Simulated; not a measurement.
# MnCoGe (P6_3/mmc): equation of state, part 2 of 4

How stiff is MnCoGe (P6_3/mmc)? Energies and pressures are computed at volumes on both sides of the relaxed cell and fitted.

DFT PBE, scalar-relativistic, plane waves, PAW. Earlier steps stand in the parts before.

## Step 3: Scaling the volume by 1.020

input.yaml reads:

```yaml
crystal:
  lattice:
    - [4.110116219, 0.0, 0.0]
    - [-2.0550581095, 3.5594650581, 0.0]
    - [0.0, 0.0, 5.1751169454]
  atoms:
    - { symbol: Mn, position: [0.0, 0.0, 0.0], spin: 3.05 }
    - { symbol: Mn, position: [0.0, 0.0, 0.5], spin: 3.05 }
    - { symbol: Co, position: [0.3333333333, 0.6666666667, 0.75], spin: 0.52 }
    - { symbol: Co, position: [0.6666666667, 0.3333333333, 0.25], spin: 0.52 }
    - { symbol: Ge, position: [0.6666666667, 0.3333333333, 0.75] }
    - { symbol: Ge, position: [0.3333333333, 0.6666666667, 0.25] }
basis:
  ecutwfc: 300
  ecutrho_ratio: 4
kpoints:
  mp_grid: { grid: [6, 6, 4] }
hamiltonian:
  xc: pbe
scf:
  occupations: { method: gaussian, width: 0.05 }
output:
  forces: true
  stress: true
  eigenvalues: true
  populations: true
magnetization:
  spin_polarized: true
relax:
  f_tol: 0.01
  max_steps: 40
  cell: { stress_tol: 0.1, fix: [volume] }
```

Run with:

```sh
> dft run input.yaml --threads 1 --pin off --max-ram 2560MiB --backend cpu --events-out ev --progress --plain --runs-dir out
```

What it wrote:

```text
Warning: basis.ecutwfc = 300 eV is below the records' recommended 420 eV, and the density's cutoff is lower with it unless basis.ecutrho_ratio is high enough to keep the records' density cutoff: compare with a run at a higher cutoff
Warning: basis.ecutrho_ratio = 4 (ecutrho = 1200 eV) is below the records' recommended 1680 eV
Warning: RAYON_NUM_THREADS=1 ignored (pool sized by the plan → 1); use --threads N
Engine: dft, x86_64-unknown-linux-gnu
Pseudopotentials: kind: paw
Pseudopotential: Mn, paw, valence charge 15, recommended cutoff 420 eV (normal), Mn.paw
Pseudopotential: Co, paw, valence charge 17, recommended cutoff 420 eV (normal), Co.paw
Pseudopotential: Ge, paw, valence charge 14, recommended cutoff 420 eV (normal), Ge.paw
Functional definition: PBE
  parameter kappa = 0.804
  parameter beta = 0.06672455060314922
  exchange = pbe_x(kappa = kappa, mu = beta*pi^2/3)
  correlation = pbe_c(beta = beta)
Crystal: 6 atoms, lattice volume = 75.711 Å³
Basis set: ecut = 300 eV, 909 PW (Γ), exchange–correlation on 48×48×60 points (8 copies of the dense FFT grid, shifted against one another)
Bands: 60, of which v1, the nominal top of the filled ones, is band 46 counted from 1 (45 counted from 0)
Symmetry: 24 space group operations
Space group: P63/mmc (ITA 194), of the structure as read, at distance tolerance 4.2e-5 Å
Magnetic group: BNS 194.263 (UNI 1493), of the structure as read, at distance tolerance 4.2e-5 Å
k-points: 21 of 144
Non-local potential: Mn, projectors of the file, l = 0: 3, l = 1: 2, l = 2: 3, l = 3: 1
Non-local potential: Co, projectors of the file, l = 0: 3, l = 1: 2, l = 2: 3, l = 3: 1
Non-local potential: Ge, projectors of the file, l = 0: 2, l = 1: 2, l = 2: 3, l = 3: 1
PAW form: soft (Blöchl's): semilocal exchange-correlation on the pseudo side does not see the compensation charge
PAW one-centre angular grid: Mn, 590 points (default); XC on 64 Gauss nodes
PAW one-centre angular grid: Co, 590 points (default); XC on 64 Gauss nodes
PAW one-centre angular grid: Ge, 590 points (default); XC on 64 Gauss nodes
Initial density: superposition of atomic densities (chi_scale 0.1, normalization cell)
Starting moments: Σ|m| = 7.14 μB on 4 of 6 sites
Initial wavefunctions: pseudopotential atomic-orbital guess
Functional: x = pbe(κ = 0.804, μ = 0.2195149727645171), c = pbe(β = 0.06672455060314922)
iter 1 solved again at ethr=2.04e-3 eV; its pass at ethr=3.10e-3 eV (dr2=1.87e0 eV) is discarded
SCF iter   1: F=—  HF=-26635.898680 eV  |F-HF|=—  |Δ(HF+E_count)|=         —  Δρ=3.47e-2 (↑3.28e-2 ↓3.47e-2)  dr2=1.88e0  dr2_m=1.59e-1  M=6.359 μB ∫|m|=6.803 μB  β_m=0.30  ethr=2.04e-3  ⟨swp⟩=1.2  Hψ=10420  notcnv=0
Mixer restart at iter 1: flushing history
preconditioner: auto → Kerker (q_TF=auto, 2.818 Å⁻¹)  [metal: Δε(μ)=0.027 eV  Ē_g=13.979 eV  σ=0.050 eV  W_gap=0.29  n_scr=22 (ndim 8)  ℏωp=33.1 eV  f_vac=0.000  D(μ)=4.21/eV (n_scr^D=40)]
spin=Collinear: Kerker preconditioning applied to the charge; magnetization (m = ρ↑ − ρ↓) channel mixes plain (no charge-response kernel on spin).
SCF iter   2: F=—  HF=-26635.724036 eV  |F-HF|=—  |Δ(HF+E_count)|=   1.75e-1  Δρ=2.13e-2 (↑2.11e-2 ↓2.13e-2)  dr2=1.10e0  dr2_m=8.37e-2  M=6.494 μB ∫|m|=6.985 μB  β_m=0.36  ethr=2.04e-3  ⟨swp⟩=2.0  Hψ=3655  notcnv=0
SCF iter   3: F=—  HF=-26637.353646 eV  |F-HF|=—  |Δ(HF+E_count)|=    1.63e0  Δρ=2.17e-2 (↑2.17e-2 ↓1.82e-2)  dr2=1.10e0  dr2_m=4.94e-2  M=6.500 μB ∫|m|=7.048 μB  β_m=0.41  ethr=1.20e-3  ⟨swp⟩=2.0  Hψ=3230  notcnv=0  defer=238
SCF iter   4: F=—  HF=-26638.908673 eV  |F-HF|=—  |Δ(HF+E_count)|=    1.56e0  Δρ=1.06e-2 (↑1.05e-2 ↓1.06e-2)  dr2=4.26e-1  dr2_m=9.02e-3  M=6.451 μB ∫|m|=7.051 μB  β_m=0.60  ethr=1.19e-3  ⟨swp⟩=2.0  Hψ=3525  notcnv=0  defer=252
SCF iter   5: F=—  HF=-26639.245293 eV  |F-HF|=—  |Δ(HF+E_count)|=   3.37e-1  Δρ=8.59e-3 (↑8.59e-3 ↓7.96e-3)  dr2=1.04e-1  dr2_m=4.14e-4  M=6.445 μB ∫|m|=7.116 μB  β_m=0.68  ethr=4.64e-4  ⟨swp⟩=2.6  Hψ=4110  notcnv=0  defer=244
SCF iter   6: F=—  HF=-26639.296249 eV  |F-HF|=—  |Δ(HF+E_count)|=         —  Δρ=3.89e-3 (↑3.89e-3 ↓3.25e-3)  dr2=2.35e-2  dr2_m=9.82e-5  M=6.450 μB ∫|m|=7.115 μB  β_m=0.68  ethr=1.13e-4  ⟨swp⟩=2.0  Hψ=3345  notcnv=0  defer=244
Mixer restart at iter 6: flushing history
SCF iter   7: F=—  HF=-26639.302045 eV  |F-HF|=—  |Δ(HF+E_count)|=   5.80e-3  Δρ=2.10e-3 (↑2.10e-3 ↓1.78e-3)  dr2=5.97e-3  dr2_m=5.99e-5  M=6.450 μB ∫|m|=7.116 μB  β_m=0.58  ethr=2.55e-5  ⟨swp⟩=2.0  Hψ=4796  notcnv=0  defer=244
SCF iter   8: F=—  HF=-26639.300226 eV  |F-HF|=—  |Δ(HF+E_count)|=   1.82e-3  Δρ=7.45e-4 (↑7.45e-4 ↓6.23e-4)  dr2=1.29e-3  dr2_m=8.34e-6  M=6.451 μB ∫|m|=7.117 μB  β_m=0.70  ethr=6.49e-6  ⟨swp⟩=2.0  Hψ=4326  notcnv=0  defer=244
SCF iter   9: F=—  HF=-26639.300817 eV  |F-HF|=—  |Δ(HF+E_count)|=   5.92e-4  Δρ=2.87e-4 (↑2.07e-4 ↓2.87e-4)  dr2=1.04e-4  dr2_m=1.26e-5  M=6.451 μB ∫|m|=7.117 μB  β_m=0.85  ethr=1.40e-6  ⟨swp⟩=2.0  Hψ=3069  notcnv=0  defer=242
SCF iter  10: F=—  HF=-26639.300924 eV  |F-HF|=—  |Δ(HF+E_count)|=   1.06e-4  Δρ=2.41e-4 (↑1.98e-4 ↓2.41e-4)  dr2=4.35e-5  dr2_m=1.54e-5  M=6.451 μB ∫|m|=7.118 μB  β_m=0.89  ethr=1.13e-7  ⟨swp⟩=2.0  Hψ=4085  notcnv=0  defer=242
SCF iter  11: F=—  HF=-26639.300893 eV  |F-HF|=—  |Δ(HF+E_count)|=   3.04e-5  Δρ=1.52e-4 (↑1.52e-4 ↓8.86e-5)  dr2=2.74e-5  dr2_m=1.20e-6  M=6.450 μB ∫|m|=7.117 μB  β_m=0.77  ethr=4.72e-8  ⟨swp⟩=2.0  Hψ=4289  notcnv=0  defer=242
SCF iter  12: F=—  HF=-26639.300892 eV  |F-HF|=—  |Δ(HF+E_count)|=   8.78e-7  Δρ=9.60e-5 (↑9.60e-5 ↓9.16e-5)  dr2=1.65e-5  dr2_m=2.75e-7  M=6.451 μB ∫|m|=7.117 μB  β_m=0.89  ethr=2.98e-8  ⟨swp⟩=1.8  Hψ=2693  notcnv=0  defer=242
SCF iter  13: F=—  HF=-26639.300891 eV  |F-HF|=—  |Δ(HF+E_count)|=   1.37e-6  Δρ=2.70e-5 (↑2.49e-5 ↓2.70e-5)  dr2=1.48e-6  dr2_m=1.39e-8  M=6.451 μB ∫|m|=7.118 μB  β_m=0.76  ethr=1.79e-8  ⟨swp⟩=2.0  Hψ=3008  notcnv=0  defer=242
SCF iter  14: F=—  HF=-26639.300891 eV  |F-HF|=—  |Δ(HF+E_count)|=   1.53e-7  Δρ=3.38e-6 (↑3.15e-6 ↓3.38e-6)  dr2=2.50e-8  dr2_m=6.21e-10  M=6.451 μB ∫|m|=7.118 μB  β_m=0.88  ethr=1.61e-9  ⟨swp⟩=2.4  Hψ=3687  notcnv=0  defer=242
SCF iter  15: F=-26639.300891 eV  HF=-26639.300891 eV  |F-HF|=8.40e-9  |Δ(HF+E_count)|=   3.77e-9  Δρ=2.12e-6 (↑1.78e-6 ↓2.12e-6)  dr2=9.95e-9  dr2_m=1.32e-10  M=6.451 μB ∫|m|=7.118 μB  ethr=2.71e-11  ⟨swp⟩=7.1  Hψ=9252  notcnv=0
SCF 1 converged in 15 iterations: F = -26639.300891 eV  dr2 = 9.95e-9
relax step   1: F+E_penalty+E_count = -26639.30089070 eV  Δ(F+E_penalty+E_count) = +0.000e0 eV  max|allowed force component| = 1.482e-16 eV/Å  Δτ_max = 0.0000 Å  P = -3.205 GPa  Ω = 75.711 Å³  fix = [volume]  reactions: volume -3.205 GPa  (15 SCF iters, dr2 threshold 1.00e-7 eV, accepted)
[... 15 lines left out ...]
relax step   2: F+E_penalty+E_count = -26639.30093234 eV  Δ(F+E_penalty+E_count) = -4.164e-5 eV  max|allowed force component| = 4.055e-17 eV/Å  Δτ_max = 0.0000 Å  P = -3.175 GPa  Ω = 75.711 Å³  energy of the carried Pulay correction = -5.913e-5 eV  fix = [volume]  reactions: volume -3.175 GPa  (8 SCF iters, dr2 threshold 3.51e-7 eV, accepted)
[... 14 lines left out ...]
relax step   3: F+E_penalty+E_count = -26639.28876635 eV  Δ(F+E_penalty+E_count) = +1.217e-2 eV  max|allowed force component| = 1.110e-16 eV/Å  Δτ_max = 0.0000 Å  P = -3.133 GPa  Ω = 75.711 Å³  fix = [volume]  reactions: volume -3.133 GPa  stress off target by 1.44e-1 GPa on what of the cell is left free  SCF on the basis re-selected at this cell (its energy is not comparable with the rows above)  (10 SCF iters)
[... 14 lines left out ...]
relax step   4: F+E_penalty+E_count = -26639.28879034 eV  Δ(F+E_penalty+E_count) = -2.400e-5 eV  max|allowed force component| = 8.886e-17 eV/Å  Δτ_max = 0.0000 Å  P = -3.123 GPa  Ω = 75.711 Å³  energy of the carried Pulay correction = +8.741e-6 eV  fix = [volume]  reactions: volume -3.123 GPa  (8 SCF iters, dr2 threshold 5.17e-8 eV, accepted)
[... 13 lines left out ...]
relax step   5: F+E_penalty+E_count = -26639.28642497 eV  Δ(F+E_penalty+E_count) = +2.365e-3 eV  max|allowed force component| = 2.313e-18 eV/Å  Δτ_max = 0.0000 Å  P = -3.092 GPa  Ω = 75.711 Å³  fix = [volume]  reactions: volume -3.092 GPa  stress off target by 8.94e-2 GPa on what of the cell is left free  SCF on the basis re-selected at this cell (its energy is not comparable with the rows above)  (10 SCF iters)
basis re-selected at this cell: Δ(F+E_penalty+E_count) = +2.365e-3 eV, ΔP = +0.031 GPa vs the last step (what re-selecting the basis moved, of the pressure what is left beyond the Pulay correction that the steps carried, after the strain that the cell walked since its last selection, with what the two solves' SCF thresholds leave and, on support functions, any second-order correction that the steps lacked; it is no measure of the basis error at this ecutwfc). This SCF's stress stands 8.94e-2 GPa from its target on what of the cell is left free (relax.cell.stress_tol is 1.00e-1 GPa) and its largest allowed force component is 2.31e-18 eV/Å (relax.f_tol is 1.00e-2 eV/Å): within both
SCF converged after 10 iterations
Magnetization: 6.4520 μB (49.2260 up, 42.7740 down)
Absolute magnetization: 7.1212 μB (∫|ρ↑−ρ↓|, with the PAW one-centre terms)
Spin contamination: 0.3003 ħ² per cell (⟨S²⟩ above its minimum at these occupations)
Per-site moments (μB) at R_I (Å): [(2.822148501249831, 1.068655849246887), (2.822148501249831, 1.068655849246887), (0.4461999388379844, 0.9782628402588361), (0.44619993883798437, 0.9782628402588361), (-0.06749426471286792, 0.9782628402588361), (-0.06749426471286797, 0.9782628402588361)]
Free energy (F): -26639.286425 eV
Harris-Foulkes:  -26639.286425 eV  (|F-HF|=1.46e-11)
Internal energy: -26639.284270 eV  (E = F + TS)
E sigma→0 (E₀):  -26639.285347 eV
Entropy (-TS):   -0.002155 eV (-0.359 meV/atom)
Fermi energy:    16.927216 eV
--- Per-component energies (eV) ---
  E_band       = -1026.522604
  E_kinetic    = 1750.922266
  E_local      = -13351.074073  (includes V_loc(G=0)·N_el)
  E_nonlocal   = 2287.244060
  E_hartree    = 5709.565483
  E_xc         = -696.855619
  E_vxc        = -831.422338  (∫ρ·V_xc dr)
  E_paw        = -9721.230542  (= ΣΔE_a)
  E_vpaw       = -2301.308060  (= ΣTr[D̂ρ^β])
  E_aug_tail   = -0.015744  (compensation charges beyond the density's cutoff)
  E_ewald      = -12617.840100
  E_smearing   = -0.002155  (= −TS)
  E_closure    = -0.000000  (closes the sum)
  Σ components = -26639.286425   (vs F -26639.286425, Δ=0.00e0)
--- Forces (eV/Å), atoms counted from 1 ---
  atom   1  Mn    -0.00000000    -0.00000000    -0.00000000
  atom   2  Mn     0.00000000    -0.00000000     0.00000000
  atom   3  Co    -0.00000000     0.00000000     0.00000000
  atom   4  Co    -0.00000000    -0.00000000     0.00000000
  atom   5  Ge     0.00000000     0.00000000     0.00000000
  atom   6  Ge     0.00000000     0.00000000     0.00000000
  max |Σ_I F_I| component: 4.63e-18 eV/Å
--- Stress (GPa, compression-positive) ---
       -3.136223      -0.000000       0.000000
       -0.000000      -3.136223      -0.000000
        0.000000      -0.000000      -3.002136
  P = ⅓ Tr σ = -3.0915 GPa (-30.915 kbar)
--- Band table (eV; the first three rows and the last of 42) ---
  k-point 0 ↑: bands = ["-78.0424", "-78.0297", "-63.6817", "-63.6528", "-41.4067", "-41.4067", "-41.4020", "-41.4020", "-41.3225", "-41.3195", "-32.5056", "-32.5056", "-32.4762", "-32.4762", "-32.3648", "-32.1129", "-7.8247", "-7.8222", "-7.8058", "-7.8058", "-7.7792", "-7.7792", "-7.7612", "-7.7612", "-7.7540", "-7.7540", "4.7504", "8.4123", "11.1255", "12.0877", "12.0877", "13.3353", "13.7273", "13.7273", "13.7421", "13.7421", "13.8216", "13.8216", "15.6178", "15.6567", "15.6567", "15.6604", "15.6604", "15.9233", "15.9233", "16.3377", "16.7268", "16.7268", "17.5786", "19.0625", "19.8706", "19.9673", "19.9673", "19.9857", "19.9857", "21.3858", "21.3858", "21.3882", "25.6048", "25.6048"]
[... 3 lines left out ...]
--- Relaxed structure (3 steps of the walk, 3 accepted, 2 SCFs on fresh bases) ---
  F+E_penalty+E_count = -26639.28642497 eV   max|allowed force component| = 2.313e-18 eV/Å   (the final SCF, on the basis selected at the relaxed cell)
  cell:  # Å, volume = 75.7110 Å³
    - [4.107638648448342, -3.1468429524927556e-33, -1.5592904069335425e-35]
    - [-2.053819324224171, 3.557319419123041, 3.972624886009493e-20]
    - [-1.9633289614747886e-35, 5.77581126083731e-20, 5.18136169331824]
  atoms:
    - { symbol: Mn, position: [4.301673744688578e-36, 7.529578394801325e-37, -3.230485814088081e-38] }
    - { symbol: Mn, position: [1.9560225997682864e-35, 0.0, 0.5] }
    - { symbol: Co, position: [0.3333333333333333, 0.6666666666666666, 0.7500000000000001] }
    - { symbol: Co, position: [0.6666666666666666, 0.3333333333333333, 0.25] }
    - { symbol: Ge, position: [0.6666666666666666, 0.3333333333333333, 0.7500000000000001] }
    - { symbol: Ge, position: [0.3333333333333333, 0.6666666666666666, 0.25] }
--- Löwdin populations: 6 sites ---
  site symbol       q [e]    m [muB]
     0     Mn     14.4431     2.9967
     1     Mn     14.4431     2.9967
     2     Co     16.6639     0.4343
     3     Co     16.6639     0.4343
     4     Ge     14.5961    -0.1941
     5     Ge     14.5961    -0.1941
  spilling = 0.006453 (of n_electrons = 92.000000)
```

Run time: 62 s. Hardware: 1 thread of Intel Xeon Platinum 8259CL at 2.50GHz (Skylake/Cascade Lake), shared host; peak memory 0.52 GiB.

How the relaxation went:

```csv
step,energy from step 1 (meV/atom),largest force component (eV/Å),pressure (GPa),volume (Å³/atom)
1,0.0,0.000,-3.21,12.619
2,0.0,0.000,-3.17,12.619
3,2.0,0.000,-3.13,12.619
4,2.0,0.000,-3.12,12.619
5,2.4,0.000,-3.09,12.619
```

Step 1 is the start. Step 3 repeats a cell on a basis chosen anew, so the energy can jump there without a move. Step 5 repeats the geometry before it on a plane-wave basis chosen anew for the final cell, which shifts the energy by +0.4 meV/atom. The run keeps the 24 symmetry operations that it found, so it can't reach a distortion that breaks them.

In short: volume 12.619 Å³/atom, pressure -3.09 GPa, metallic, moments in the atoms' spheres Mn 2.82; Co 0.45; Ge -0.07 μB.

(Part 2 of 4 ends here.)
